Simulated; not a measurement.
# SnAu3: relaxation and properties, part 3 of 3

Aim: for SnAu3, relax cell and atoms and compute bands, density of states and charges.

DFT r2SCAN, scalar-relativistic, plane waves, PAW. The steps go on from the part before.

### Step 4. A further run, with the input changed

File input.yaml:

```yaml
crystal:
  lattice:
    - [5.8817883304, 0.0, 0.0]
    - [-2.9408941652, 5.0937781138, 0.0]
    - [0.0, 0.0, 5.0909064461]
  atoms:
    - { symbol: Sn, position: [0.3333333333, 0.6666666667, 0.75] }
    - { symbol: Sn, position: [0.6666666667, 0.3333333333, 0.25] }
    - { symbol: Au, position: [0.1654442872, 0.3308885743, 0.25] }
    - { symbol: Au, position: [0.6691114257, 0.8345557128, 0.25] }
    - { symbol: Au, position: [0.1654442872, 0.8345557128, 0.25] }
    - { symbol: Au, position: [0.8345557128, 0.6691114257, 0.75] }
    - { symbol: Au, position: [0.3308885743, 0.1654442872, 0.75] }
    - { symbol: Au, position: [0.8345557128, 0.1654442872, 0.75] }
basis:
  ecutwfc: 500
kpoints:
  mp_grid: { grid: [6, 6, 8] }
hamiltonian:
  xc: r2scan
  pseudopotentials: { kind: nc }
scf:
  occupations: { method: gaussian, width: 0.1 }
  max_iter: 80
output:
  forces: true
  eigenvalues: true
  stress: true
magnetization:
  spin_polarized: true
  spin_orbit: true
```

Launch:

```sh
> dft run input.yaml --threads 2 --pin off --max-ram 5120MiB --backend cpu --events-out ev --progress --plain --runs-dir out
```

Log:

```text
Error: 2 input errors — fix all and re-run
  1. inconsistent input (magnetization.spin_orbit, magnetization.noncollinear): true requires noncollinear: true — spin–orbit coupling acts on 2-spinor wavefunctions; set both flags
  2. inconsistent input (magnetization.spin_orbit, hamiltonian.pseudopotentials.kind): true requires a fully-relativistic hamiltonian.pseudopotentials.kind (nc_fr or paw_fr), or kind: all_electron without datasets and paw, which then solves Dirac's equation on LAPW. paw_fr resolves this project's PAW files (source: dft) by j as it reads them
```

Wall time 0.09 s (2 threads of Intel Xeon at 2.50GHz (Skylake/Cascade Lake), shared host); peak memory 0.037 GiB.

### Step 5. Reading the log

The program refused the input before any cycle. The line that matters: «2 input errors — fix all and re-run 1. inconsistent input (magnetization.spin_orbit, magnetization.noncollinear): true requires noncollinear: true — spin–orbit coupling acts on 2-spinor wavefunctions; set both flags»

The suspect setting: magnetization.spin_orbit is true. The potentials chosen hold no spin-orbit term, or the run isn't non-collinear.

Remedy: delete magnetization.spin_orbit (the default then holds).

### Step 6. Bands, states and charges

File input.yaml:

```yaml
crystal:
  lattice:
    - [5.8817883304, 0.0, 0.0]
    - [-2.9408941652, 5.0937781138, 0.0]
    - [0.0, 0.0, 5.0909064461]
  atoms:
    - { symbol: Sn, position: [0.3333333333, 0.6666666667, 0.75] }
    - { symbol: Sn, position: [0.6666666667, 0.3333333333, 0.25] }
    - { symbol: Au, position: [0.1654442872, 0.3308885743, 0.25] }
    - { symbol: Au, position: [0.6691114257, 0.8345557128, 0.25] }
    - { symbol: Au, position: [0.1654442872, 0.8345557128, 0.25] }
    - { symbol: Au, position: [0.8345557128, 0.6691114257, 0.75] }
    - { symbol: Au, position: [0.3308885743, 0.1654442872, 0.75] }
    - { symbol: Au, position: [0.8345557128, 0.1654442872, 0.75] }
basis:
  ecutwfc: 500
kpoints:
  mp_grid: { grid: [6, 6, 8] }
  band_path:
    path:
      - [[0.0, 0.0, 0.0], [0.5, 0.0, 0.0], [0.33333333, 0.33333333, 0.0], [0.0, 0.0, 0.0], [0.0, 0.0, 0.5], [0.5, 0.0, 0.5], [0.33333333, 0.33333333, 0.5], [0.0, 0.0, 0.5]]
      - [[0.5, 0.0, 0.5], [0.5, 0.0, 0.0]]
      - [[0.33333333, 0.33333333, 0.5], [0.33333333, 0.33333333, 0.0]]
    npoints: 14
hamiltonian:
  xc: r2scan
scf:
  occupations: { method: gaussian, width: 0.1 }
  n_extra_bands: 20
output:
  forces: true
  stress: true
  eigenvalues: true
  populations: true
  dos: { projected: true, de: 0.02, nscf_kmesh: { grid: [9, 9, 12] } }
  bader: true
  write_density: true
  write_potential: true
  elf: true
  volumetric_format: npy
```

Launch:

```sh
> dft run input.yaml --threads 2 --pin off --max-ram 5120MiB --backend cpu --events-out ev --progress --plain --runs-dir out
```

Log:

```text
Warning: RAYON_NUM_THREADS=2 ignored (pool sized by the plan → 2); use --threads N
scf.n_extra_bands = 20 over 71 filled bands (N_el = 142.0): the run solves 91 bands
[... 10 set-up lines as earlier in the session ...]
Crystal: 8 atoms, lattice volume = 152.526 Å³
Basis set: ecut = 500 eV, 3919 PW (Γ), exchange–correlation on 180×180×160 points (64 copies of the dense FFT grid, shifted against one another)
Bands: 91, of which v1, the nominal top of the filled ones, is band 71 counted from 1 (70 counted from 0)
[... 1 set-up line as earlier in the session ...]
Space group: P63/mmc (ITA 194), of the structure as read, at distance tolerance 5.3e-5 Å
k-points: 35 of 288
[... 10 set-up lines as earlier in the session ...]
SCF iter   1: F=—  HF=-91058.337963 eV  |F-HF|=—  |Δ(HF+E_count)|=         —  Δρ=1.45e-2  dr2=3.87e-1  dr2_τ=3.11e-2  ethr=1.77e-3  ⟨swp⟩=5.7  Hψ=11916  notcnv=0  defer=202
preconditioner: auto → Kerker (q_TF=auto, 2.696 Å⁻¹)  [metal: Δε(μ)=0.060 eV  Ē_g=15.291 eV  σ=0.100 eV  W_gap=0.31  n_scr=46 (ndim 8)  ℏωp=29.2 eV  f_vac=0.000  D(μ)=1.88/eV (n_scr^D=8)]
SCF iter   2: F=—  HF=-91058.283503 eV  |F-HF|=—  |Δ(HF+E_count)|=   5.45e-2  Δρ=5.72e-3  dr2=6.03e-2  dr2_τ=8.31e-3  ethr=2.73e-4  ⟨swp⟩=2.3  Hψ=4902  notcnv=0  defer=436
SCF iter   3: F=—  HF=-91058.281495 eV  |F-HF|=—  |Δ(HF+E_count)|=   2.01e-3  Δρ=1.98e-3  dr2=5.54e-3  dr2_τ=2.28e-4  ethr=4.25e-5  ⟨swp⟩=2.0  Hψ=3914  notcnv=0  defer=436
SCF iter   4: F=—  HF=-91058.283101 eV  |F-HF|=—  |Δ(HF+E_count)|=   1.61e-3  Δρ=5.52e-4  dr2=3.36e-4  dr2_τ=1.89e-5  ethr=3.90e-6  ⟨swp⟩=2.0  Hψ=5234  notcnv=0  defer=436
SCF iter   5: F=—  HF=-91058.283336 eV  |F-HF|=—  |Δ(HF+E_count)|=   2.36e-4  Δρ=1.71e-4  dr2=5.41e-5  dr2_τ=2.65e-6  ethr=2.37e-7  ⟨swp⟩=3.0  Hψ=5311  notcnv=0  defer=436
SCF iter   6: F=—  HF=-91058.283174 eV  |F-HF|=—  |Δ(HF+E_count)|=   1.62e-4  Δρ=3.30e-5  dr2=1.34e-6  dr2_τ=4.58e-8  ethr=3.81e-8  ⟨swp⟩=2.0  Hψ=4362  notcnv=0  defer=436
SCF iter   7: F=—  HF=-91058.283175 eV  |F-HF|=—  |Δ(HF+E_count)|=   1.13e-6  Δρ=1.26e-5  dr2=3.21e-7  dr2_τ=1.75e-8  ethr=9.41e-10  ⟨swp⟩=2.0  Hψ=4395  notcnv=0  defer=436
SCF iter   8: F=-91058.283176 eV  HF=-91058.283176 eV  |F-HF|=4.34e-9  |Δ(HF+E_count)|=   1.57e-7  Δρ=4.43e-6  dr2=3.65e-8  dr2_τ=8.86e-10  ethr=7.04e-11  ⟨swp⟩=15.9  Hψ=24471  notcnv=0
SCF 1 converged in 8 iterations: F = -91058.283176 eV  dr2 = 3.65e-8
NSCF: frozen V_eff on 129 k-points
NSCF: frozen V_eff on 84 k-points
SCF converged after 8 iterations
Free energy (F): -91058.283176 eV
Harris-Foulkes:  -91058.283176 eV  (|F-HF|=4.34e-9)
Internal energy: -91058.274118 eV  (E = F + TS)
E sigma→0 (E₀):  -91058.278647 eV
Entropy (-TS):   -0.009057 eV (-1.132 meV/atom)
Fermi energy:    17.700345 eV
--- Per-component energies (eV) ---
  E_band       = -1678.665852
  E_kinetic    = 4006.576682
  E_local      = -12709.044158  (includes V_loc(G=0)·N_el)
  E_nonlocal   = 387.983778
  E_hartree    = 5765.532996
  E_xc         = -2057.973739
  E_vxc        = -2051.293966  (∫ρ·V_xc dr)
  E_paw        = -66708.214189  (= ΣΔE_a)
  E_vpaw       = -2983.877090  (= ΣTr[D̂ρ^β])
  E_aug_tail   = 0.004227  (compensation charges beyond the density's cutoff)
  E_vtau       = 139.905159  (kinetic-family band-sum trace: ∫τ·v_τ [+ j·A + Jᵃ·Aᵃ] dr)
  E_ewald      = -19743.552412
  E_core_change = 0.412697  (= ΣΔE_core)
  E_smearing   = -0.009057  (= −TS)
  E_closure    = -0.000000  (closes the sum)
  Σ components = -91058.283176   (vs F -91058.283176, Δ=0.00e0)
--- Forces (eV/Å), atoms counted from 1 ---
  atom   1  Sn    -0.00000000     0.00000000     0.00000000
  atom   2  Sn     0.00000000    -0.00000000     0.00000000
  atom   3  Au     0.00000000     0.00279260     0.00000000
  atom   4  Au    -0.00241846    -0.00139630     0.00000000
  atom   5  Au     0.00241846    -0.00139630     0.00000000
  atom   6  Au     0.00000000    -0.00279260     0.00000000
  atom   7  Au     0.00241846     0.00139630     0.00000000
  atom   8  Au    -0.00241846     0.00139630     0.00000000
  max |Σ_I F_I| component: 1.60e-17 eV/Å
--- Stress (GPa, compression-positive) ---
        0.002240       0.000000       0.000000
        0.000000       0.002240       0.000000
        0.000000       0.000000       0.025813
  P = ⅓ Tr σ = 0.0101 GPa (0.101 kbar)
--- Band table (eV; the first three rows and the last of 35) ---
  k-point 0: bands = ["-90.0594", "-90.0559", "-90.0536", "-90.0536", "-90.0518", "-90.0518", "-40.9905", "-40.9905", "-40.9899", "-40.9827", "-40.9827", "-40.9745", "-40.9523", "-40.9417", "-40.9183", "-40.9183", "-40.9163", "-40.8771", "-40.8771", "-40.8684", "-40.8579", "-40.8579", "-40.8565", "-40.8565", "-4.7384", "-4.7284", "-4.7138", "-4.7138", "-4.6965", "-4.6965", "-4.6899", "-4.6899", "-4.6868", "-4.6868", "6.5341", "8.7432", "10.9797", "11.0091", "11.1713", "11.3664", "11.3664", "11.5445", "11.5445", "12.1982", "12.1982", "12.5454", "12.7892", "12.9344", "12.9344", "12.9414", "12.9763", "12.9763", "12.9939", "12.9939", "13.8326", "13.8326", "13.9844", "13.9844", "14.2689", "14.2689", "14.3164", "14.3164", "14.8335", "14.9721", "15.2667", "15.3923", "15.7996", "15.8820", "16.3562", "16.3562", "17.2605", "17.3283", "17.3283", "20.3608", "20.3608", "20.4213", "20.6129", "21.9276", "22.7008", "22.7008", "23.1387", "23.1387", "25.9290", "25.9290", "26.2095", "26.2095", "26.4119", "27.3969", "30.9437", "30.9437", "31.2678"]
  k-point 1: bands = ["-90.0593", "-90.0560", "-90.0535", "-90.0535", "-90.0519", "-90.0519", "-40.9913", "-40.9913", "-40.9895", "-40.9838", "-40.9838", "-40.9763", "-40.9478", "-40.9407", "-40.9173", "-40.9156", "-40.9156", "-40.8778", "-40.8778", "-40.8713", "-40.8579", "-40.8579", "-40.8565", "-40.8565", "-4.7377", "-4.7285", "-4.7140", "-4.7140", "-4.6985", "-4.6985", "-4.6886", "-4.6886", "-4.6864", "-4.6864", "6.6349", "8.6960", "10.9217", "10.9266", "11.3086", "11.3692", "11.3692", "11.5685", "11.5685", "12.2152", "12.2152", "12.2259", "12.4908", "12.4908", "13.0038", "13.0689", "13.0689", "13.1587", "13.4832", "13.4832", "13.8240", "13.8240", "13.9450", "13.9450", "14.1326", "14.3009", "14.3009", "14.3413", "14.3413", "14.8698", "15.2759", "15.3882", "15.8955", "15.9050", "16.2303", "16.2303", "17.2620", "17.2620", "18.2379", "19.1459", "20.2360", "20.2360", "21.5159", "21.5159", "21.5339", "22.0464", "24.5980", "24.5980", "25.6350", "25.6350", "26.7419", "26.9468", "26.9468", "27.6064", "30.6909", "30.6909", "30.9406"]
  k-point 2: bands = ["-90.0589", "-90.0564", "-90.0533", "-90.0533", "-90.0521", "-90.0521", "-40.9929", "-40.9929", "-40.9887", "-40.9866", "-40.9866", "-40.9797", "-40.9380", "-40.9371", "-40.9201", "-40.9086", "-40.9086", "-40.8802", "-40.8802", "-40.8796", "-40.8578", "-40.8578", "-40.8568", "-40.8568", "-4.7360", "-4.7289", "-4.7140", "-4.7140", "-4.7026", "-4.7026", "-4.6866", "-4.6866", "-4.6853", "-4.6853", "6.9261", "8.5562", "10.7044", "10.7405", "11.3883", "11.3883", "11.6243", "11.6243", "11.6652", "12.0062", "12.1473", "12.1473", "12.2151", "12.2151", "13.1859", "13.2003", "13.3244", "13.3244", "13.4355", "13.7546", "13.7546", "13.7968", "13.7968", "14.0429", "14.0429", "14.2806", "14.2806", "14.5995", "14.6041", "14.6041", "15.2937", "15.3763", "15.8580", "15.8580", "15.9379", "16.2401", "17.0341", "17.0341", "18.0614", "19.8997", "19.9471", "19.9471", "20.5133", "20.5133", "20.7867", "23.6298", "25.7679", "25.7679", "26.3532", "26.3532", "27.3462", "28.0383", "28.0383", "28.1999", "29.2487", "30.0033", "30.0033"]
  k-point 34: bands = ["-90.0554", "-90.0554", "-90.0549", "-90.0549", "-90.0527", "-90.0527", "-40.9838", "-40.9838", "-40.9709", "-40.9709", "-40.9601", "-40.9601", "-40.9287", "-40.9287", "-40.9124", "-40.9124", "-40.8979", "-40.8979", "-40.8961", "-40.8961", "-40.8894", "-40.8894", "-40.8659", "-40.8659", "-4.7267", "-4.7267", "-4.7070", "-4.7070", "-4.7062", "-4.7062", "-4.6802", "-4.6802", "-4.6797", "-4.6797", "8.9213", "8.9213", "10.5277", "10.5277", "11.2223", "11.2223", "11.8160", "11.8160", "12.0485", "12.0485", "12.1463", "12.1463", "12.2562", "12.2562", "12.3090", "12.3090", "12.6921", "12.6921", "13.3087", "13.3087", "13.4518", "13.4518", "13.6068", "13.6068", "13.8627", "13.8627", "14.2801", "14.2801", "14.3485", "14.3485", "14.5836", "14.5836", "14.8688", "14.8688", "14.9502", "14.9502", "19.2094", "19.2094", "19.5379", "19.5379", "21.2397", "21.2397", "24.0498", "24.0498", "25.2328", "25.2328", "25.5978", "25.5978", "25.9567", "25.9567", "26.7113", "26.7113", "27.7172", "27.7172", "28.0469", "28.0469", "28.7134"]
--- Löwdin populations: 8 sites ---
  site symbol       q [e]
     0     Sn     14.5128
     1     Sn     14.5128
     2     Au     18.6863
     3     Au     18.6863
     4     Au     18.6863
     5     Au     18.6863
     6     Au     18.6863
     7     Au     18.6863
  spilling = 0.006034 (of n_electrons = 142.000000)
--- Bader charges: 8 sites ---
  site symbol  charge [e]  shift [e]
     0     Sn      0.8336     0.0000
     1     Sn      0.8337     0.0000
     2     Au     -0.2779     0.0000
     3     Au     -0.2779     0.0000
     4     Au     -0.2779     0.0000
     5     Au     -0.2779     0.0000
     6     Au     -0.2779     0.0000
     7     Au     -0.2779     0.0000
  estimated error of the sums over rays = 3.1e-4 e
```

Wall time 4.5 min (2 threads of Intel Xeon at 2.50GHz (Skylake/Cascade Lake), shared host); peak memory 1.6 GiB.

Per atom:

```
atom  Löwdin electrons  Bader charge (e)  Bader volume (Å³)
 Sn1             14.51             +0.83               17.4
 Sn2             14.51             +0.83               17.4
 Au3             18.69             -0.28               19.6
 Au4             18.69             -0.28               19.6
 Au5             18.69             -0.28               19.6
 Au6             18.69             -0.28               19.6
 Au7             18.69             -0.28               19.6
 Au8             18.69             -0.28               19.6
```

The Löwdin counts miss 0.86 of the 142 electrons, which the atomic orbitals do not span, so they are no charges.

From bands.tsv, the levels nearest the Fermi level at the path's corners, in eV from the Fermi level:

```tsv
point	band 68	band 69	band 70	band 71	band 72	band 73	band 74	band 75
Γ	-1.82	-1.34	-1.34	-0.44	-0.37	-0.37	2.66	2.66
M	-1.22	-0.79	-0.54	0.58	0.75	1.67	2.19	3.03
K	-0.90	-0.90	0.64	0.64	1.30	1.30	1.40	1.55
Γ	-1.82	-1.34	-1.34	-0.44	-0.37	-0.37	2.66	2.66
A	-1.73	-1.73	-1.73	-1.43	-1.43	0.67	0.67	1.97
L	-2.79	-1.73	-1.73	-0.73	-0.73	3.64	3.64	4.39
H	-2.83	-2.75	-2.75	1.51	1.51	1.84	1.84	3.54
A	-1.73	-1.73	-1.73	-1.43	-1.43	0.67	0.67	1.97
L	-2.79	-1.73	-1.73	-0.73	-0.73	3.64	3.64	4.39
M	-1.22	-0.79	-0.54	0.58	0.75	1.67	2.19	3.03
H	-2.83	-2.75	-2.75	1.51	1.51	1.84	1.84	3.54
K	-0.90	-0.90	0.64	0.64	1.30	1.30	1.40	1.55
```

Counts of states by energy window (eV from the Fermi level), total and by projection:

| from | to | total | Sn 5p | Au 6s | Au 5d |
| --- | --- | --- | --- | --- | --- |
| -8 | -7 | 2.62 | 0.59 | 0.85 | 1.01 |
| -7 | -6 | 8.47 | 0.88 | 1.11 | 6.34 |
| -6 | -5 | 15.52 | 0.86 | 0.47 | 14.02 |
| -5 | -4 | 15.44 | 0.61 | 0.24 | 14.40 |
| -4 | -3 | 16.23 | 0.30 | 0.36 | 15.22 |
| -3 | -2 | 5.85 | 0.40 | 0.42 | 4.68 |
| -2 | -1 | 2.93 | 0.76 | 0.48 | 1.24 |
| -1 | 0 | 2.98 | 0.90 | 0.73 | 0.82 |
| 0 | 1 | 2.10 | 0.68 | 0.63 | 0.36 |
| 1 | 2 | 2.57 | 0.87 | 0.82 | 0.33 |
| 2 | 3 | 3.26 | 1.01 | 1.31 | 0.30 |
| 3 | 4 | 2.92 | 0.94 | 1.01 | 0.18 |
| 4 | 5 | 2.96 | 0.87 | 0.83 | 0.13 |
| 5 | 6 | 2.84 | 0.51 | 0.44 | 0.07 |

Below -8 eV lie 72 or so more states.

Density in a lattice plane of the grid's cell (edges 5.88 and 5.88 Å, at 0.250 of the third edge), which holds Sn and Au.

Values in e/Å³, 12 rows by 12 columns:
```
 0.30  2.16  7.71  7.19  1.63  0.30  0.29  1.98  7.48  7.40  1.81  0.32
 0.89  7.71 14.51  7.31  0.80  0.26  0.80  7.31 14.51  7.71  0.89  0.28
 1.75  7.19  7.31  1.91  0.28  0.29  1.56  7.01  7.48  2.10  0.30  0.31
 0.86  1.63  0.80  0.28  0.18  0.28  0.80  1.63  0.85  0.31  0.19  0.31
 0.30  0.30  0.26  0.29  0.28  0.25  0.29  0.31  0.27  0.26  0.26  0.26
 0.18  0.29  0.80  1.56  0.80  0.29  0.18  0.25  0.55  0.91  0.54  0.25
 0.31  1.98  7.31  7.01  1.63  0.31  0.25  1.11  5.54  5.09  0.91  0.26
 0.85  7.48 14.51  7.48  0.85  0.27  0.55  5.54 15.92  5.55  0.55  0.27
 1.75  7.40  7.71  2.10  0.31  0.26  0.91  5.09  5.55  1.12  0.25  0.32
 0.89  1.81  0.89  0.30  0.19  0.26  0.54  0.91  0.55  0.25  0.19  0.30
 0.31  0.32  0.28  0.31  0.31  0.26  0.25  0.26  0.27  0.32  0.30  0.27
 0.18  0.30  0.89  1.75  0.86  0.30  0.18  0.31  0.85  1.75  0.89  0.31
```
Columns run along the first of these edges and rows up along the second, over one cell in 12 and 12 even steps from the bottom left corner. Atoms in the plane (fractional): Sn at (0.67, 0.33), Au at (0.17, 0.33), Au at (0.67, 0.83), Au at (0.17, 0.83).

ELF in the same plane.

Values, 12 rows by 12 columns:
```
0.23 0.44 0.59 0.58 0.43 0.24 0.24 0.43 0.59 0.59 0.45 0.24
0.36 0.59 0.78 0.59 0.34 0.21 0.34 0.59 0.78 0.59 0.36 0.21
0.43 0.58 0.59 0.41 0.22 0.22 0.42 0.58 0.59 0.43 0.22 0.22
0.35 0.43 0.34 0.22 0.20 0.22 0.34 0.43 0.35 0.25 0.25 0.25
0.27 0.24 0.21 0.22 0.22 0.21 0.24 0.27 0.30 0.31 0.32 0.30
0.25 0.24 0.34 0.42 0.34 0.24 0.25 0.31 0.30 0.30 0.30 0.31
0.27 0.43 0.59 0.58 0.43 0.27 0.31 0.28 0.08 0.08 0.30 0.31
0.35 0.59 0.78 0.59 0.35 0.30 0.30 0.08 0.00 0.08 0.30 0.30
0.43 0.59 0.59 0.43 0.25 0.31 0.30 0.08 0.08 0.27 0.32 0.25
0.36 0.45 0.36 0.22 0.25 0.32 0.30 0.30 0.30 0.32 0.25 0.22
0.23 0.24 0.21 0.22 0.25 0.30 0.31 0.31 0.30 0.25 0.22 0.20
0.20 0.23 0.36 0.43 0.35 0.27 0.25 0.27 0.35 0.43 0.36 0.23
```
Columns run along the first of these edges and rows up along the second, over one cell in 12 and 12 even steps from the bottom left corner. Atoms in the plane (fractional): Sn at (0.67, 0.33), Au at (0.17, 0.33), Au at (0.67, 0.83), Au at (0.17, 0.83).

Both are smooth fields of the valence electrons: close to the nuclei they are not physical.

### Step 7. Results

The summary covers parts 1 to 3. Changes of volume or cell count from the first structure of part 1.

```
                                                                                        quantity                                                                       value
                                                                                    relaxed cell  a = 5.882 Å, b = 5.882 Å, c = 5.091 Å, α = 90.00°, β = 90.00°, γ = 120.00°
                                                                            space group (0.01 Å)                                                          P6_3/mmc (No. 194)
                                                                                          volume                                                               19.07 Å³/atom
                         formation energy (elements from runs with the same settings, not shown)                                                               +0.01 eV/atom
                                                                                             gap                                                                none (metal)
                                                                       states at the Fermi level                                                        2.69 per eV per cell
                                                                                   Bader charges                                                        Sn +0.83, Au -0.28 e
step 4, run with pseudopotentials.kind nc, spin_polarized true, spin_orbit true (against step 3)                                                                     refused
```

What this shows: The volume hardly moved (-0.4 %). Bands cross the Fermi level: a metal at this level of theory. Of the projected weight within 0.25 eV of the Fermi level, the largest part is Sn 5p (35 %) and Au 6s (32 %). The projections leave out shells that the potentials don't hold, such as empty d states. Bader charges reach 0.8 e, so charge transfer in this metal is moderate. Spin-orbit coupling is left out, which matters for the bands of Au.
